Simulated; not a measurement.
# TiO₂: geometry and vibrations

What shape does TiO₂ take? The plan is to relax it, check the end point by its vibrations and derive ideal-gas thermochemistry.

Computed with an electronic-structure code, Gaussian basis. Level: RKS PBE0-D4/def2-TZVP.

Plan: relaxation at PBE0-D4/def2-TZVP; harmonic vibrations at the same level.

1 further run of the same task is left out (set aside as unsound or not needed).

### Step 1. The system as given

3 atoms, charge 0, spin multiplicity 1.

Atoms are counted from 1 here; the program's logs count them from 0.

Bond lengths: O1–Ti2 1.630 Å, Ti2–O3 1.630 Å. Angles: O1–Ti2–O3 113.5°.

Geometry (Å):

```xyz
3
O2Ti
O     0.93416    0.93166    0.45530
Ti    0.13208   -0.48159    0.32458
O    -1.06625   -0.45008   -0.77988
```

The start is a GFN2-xTB geometry.

### Step 2. Optimising with PBE0-D4/def2-TZVP

Contents of in.yaml:

```yaml
crystal:
  periodic: [false, false, false]
  atoms:
    - {symbol: O, position_ang: [0.934160, 0.931660, 0.455300]}
    - {symbol: Ti, position_ang: [0.132080, -0.481590, 0.324580]}
    - {symbol: O, position_ang: [-1.066250, -0.450080, -0.779880]}
basis:
  gaussian: {orbitals: def2-TZVP}
hamiltonian: {xc: pbe0, dispersion: d4}
relax: {f_tol: 0.005, max_steps: 150}
```

Launch:

```sh
dft run in.yaml --threads 2 --pin off --events-out ev --progress --plain --max-ram 32768MiB --backend cpu
```

The runs that follow: Vibrations by finite differences.

Before running them: what should the planned runs give, taken together? Wanted: point group; shift from the start; total energy; dispersion term; dipole moment; lowest, highest wavenumber; zero-point energy.

As calculated:

| quantity | value |
| --- | --- |
| point group | C2v |
| steps | 5 |
| shift from the start (rms) | 0.016 Å |
| total energy | -27201.9509 eV |
| dispersion term | -42 meV |
| dipole moment | 6.82 D |
| lowest, highest wavenumber | 349, 1060 cm⁻¹ |
| zero-point energy | 3.5 kcal/mol |
| entropy at 298.15 K | 258.1 J/(mol K) |

What this shows: The relaxed geometry lies 0.016 Å (rms) from the start; the bond that changed most is O1–Ti2, from 1.630 to 1.628 Å. All wavenumbers are real, so the end point is a minimum. The stiffest mode, 1060 cm⁻¹, is a Ti–O stretch. The largest Mulliken charge, +1.18 e, sits on Ti2.

**Sources of the measured values.**

NIST CCCBDB Release 22 (SRD 101), experimental dipoles reports, for the gas of O2Ti: dipole moment 6.33 D.

Wall-clock times with 3 atoms in the input: PBE0-D4/def2-TZVPP single point, 1.1 s; PBE0-D4/def2-TZVP vibrational analysis, 3.1 s; PBE0-D4/def2-TZVP relaxation, 3.3 s. They ran on 2 threads (processor not recorded). Each time covers all that its run computed. The program was a development build.
